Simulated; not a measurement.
# LuF3 (P-3m1): comparison of functionals at one structure in Python

A script is to give a comparison of functionals at one structure; the system is LuF3 (P-3m1).

Program: the Python package of the program. The levels of theory stand in the script. These are calculated values, not measurements.

**1. Starting point**

The structure is trigonal, space group P-3m1 (No. 164). Conventional cell: a = 3.816 Å, b = 3.816 Å, c = 4.207 Å, α = 90.00°, β = 90.00°, γ = 120.00°. Lu (site symmetry -3m) has 8 F at 2.10 to 2.25 Å as nearest neighbours. F (site symmetry 3m) is surrounded by 3 Lu at 2.25 Å. F (site symmetry -3m) is surrounded by 2 Lu at 2.10 Å.

Input file luf3.cif:

```cif
data_LuF3
_cell_length_a 3.815886
_cell_length_b 3.815886
_cell_length_c 4.207187
_cell_angle_alpha 90.00000
_cell_angle_beta 90.00000
_cell_angle_gamma 120.00000
_symmetry_space_group_name_H-M 'P 1'
_symmetry_Int_Tables_number 1
loop_
_symmetry_equiv_pos_as_xyz
'x, y, z'
loop_
_atom_site_label
_atom_site_type_symbol
_atom_site_fract_x
_atom_site_fract_y
_atom_site_fract_z
Lu1 Lu    0.000000    0.000000    0.500000
F2 F    0.333333    0.666667    0.609989
F3 F    0.666667    0.333333    0.390011
F4 F    0.000000    0.000000    0.000000
```

**2. The code**

Contents of xc_luf3.py:

```python
"""One structure of LuF3 under several functionals."""

import dft
from ase.io import read

atoms = read("luf3.cif")
luf3 = dft.Crystal.from_ase(atoms)

calculation = (
    luf3.calculation()
    .kpoints(spacing=0.4)
    .occupations("Fixed")
    .basis(550)
    .scf(tolerance=1e-07)
    .stress()
)

rows = []
for value in ["r2scan", "pbe", "pbesol"]:
    r = calculation.functional(value).run().report
    rows.append((value, r["free_energy_ev"] / len(r["lattice"]["sites"]), r["n_iterations"], sum(r["stress_gpa"][i][i] for i in range(3)) / 3, r["n_kpoints"]))

print("  functional   F/atom (eV)    iterations       P (GPa)      k-points")
for row in rows:
    print(f"{str(row[0]):>12s}  {row[1]:12.5f}  {row[2]:12d}  {row[3]:12.3f}  {row[4]:12d}")
```

**3. The input behind the calls**

The engine receives this input (first run):

```yaml
crystal:
  lattice:
    - [3.815886, 0.0, 0.0]
    - [-1.907942999999999, 3.3046542139453865, 0.0]
    - [0.0, 0.0, 4.207187]
  atoms:
    - { symbol: Lu, position: [0.0, 0.0, 0.5] }
    - { symbol: F, position: [0.33333299999999993, 0.6666669999999999, 0.609989] }
    - { symbol: F, position: [0.666667, 0.333333, 0.39001100000000005] }
    - { symbol: F, position: [0.0, 0.0, 0.0] }
basis:
  ecutwfc: 550.0
kpoints:
  mp_grid:
    kspacing: 0.4
hamiltonian:
  xc: r2scan
scf:
  convergence:
    dr2_threshold: 1.0e-07
  occupations:
    method: fixed
output:
  stress: true
```

**4. The run**

Run with:

```bash
python xc_luf3.py
```

Log:

```text
DeckWarning: the atoms were moved onto the symmetric positions of the space group found under crystal.symmetry.tolerance 1.0e-5 (fractional; no operation is sought that the atoms, as they stand in a round, miss by more than twice it, and no atom is moved by as much as it), and the run uses the moved positions. Before a round's move an operation carried an atom to 3.82e-6 Å from where it should land, the largest such distance. Atom 1 (counting from 0) moved farthest, by 2.20e-6 Å; the longest move in fractions of the cell, of whichever atom, is 0.04 of the tolerance, in 1 round. To run the atoms as typed, lower crystal.symmetry.tolerance until the operations that they miss are no longer [...]
DeckWarning: output.stress: scf.convergence.dr2_threshold = 1e-7 eV (the SCF's general default) is looser than the 4e-10 eV advised for a printed stress (1e-10 eV for each atom of the cell: 4). What an SCF threshold leaves in a stress goes as its square root, and in the free energy as the threshold itself, and one threshold admits the most on a small cell: of the crystals measured, under no hybrid functional and no lock of the moments, on runs that ended without the residual-converged pass, on stresses that held no estimate of that error, the worst erred by over 100 MPa in a component at 1e-7 eV an atom and by under 5 at 1e-10. Set scf.convergence.dr2_threshold to 4e-10 eV or tighter. The [...]
  functional   F/atom (eV)    iterations       P (GPa)      k-points
      r2scan   -4295.39291             8         5.418            17
         pbe   -4291.24974             7         9.864            17
      pbesol   -4255.10224             8         4.550            17
```

(Warnings from the package without file and line, shortened.)

Run time: 11 s. Hardware: 1 thread, shared host.

**5. What changed from run to run**

The engine's inputs for the other runs:

Run 2, against run 1:

```diff
@@ -17 +17 @@
-  xc: r2scan
+  xc: pbe
```

Run 3, against run 1:

```diff
@@ -17 +17 @@
-  xc: r2scan
+  xc: pbesol
```

Lines on the test bed's own set-up are left out of the output.

**6. Run by run**

From the records of these 3 runs:

```tsv
run	functional	energy (eV/atom)	pressure (GPa)	gap on the mesh (eV)	SCF cycles	CPU time (s)
1	r2scan	-4295.3929	5.42	7.27	8	5.4
2	pbe	-4291.2497	9.86	6.83	7	2.1
3	pbesol	-4255.1022	4.55	6.67	8	2.2
```

Totals under unlike functionals or potentials can't be compared directly.

**7. Summary of results**

| quantity | value |
| --- | --- |
| runs compared | 3 |
| pressure at this cell | 4.5 (pbesol) to 9.9 GPa (pbe) |
| gap on the mesh | 6.67 (pbesol) to 7.27 eV (r2scan) |

**Reading.** From lowest to highest: PBEsol (4.5 GPa), r2SCAN (5.4 GPa) and PBE (9.9 GPa). At a fixed cell a lower pressure usually means a smaller equilibrium volume, so PBEsol prefers the smallest cell and PBE the largest. Gaps by band count in the reports: r2SCAN 7.27 eV, PBE 6.83 eV and PBEsol 6.67 eV. Caveats:
- Pressure is positive in compression.
- This cell is a computed structure, which may not be the phase found in nature.
- Total energies of different functionals can't be compared; pressures, moments and gaps at this one structure can.
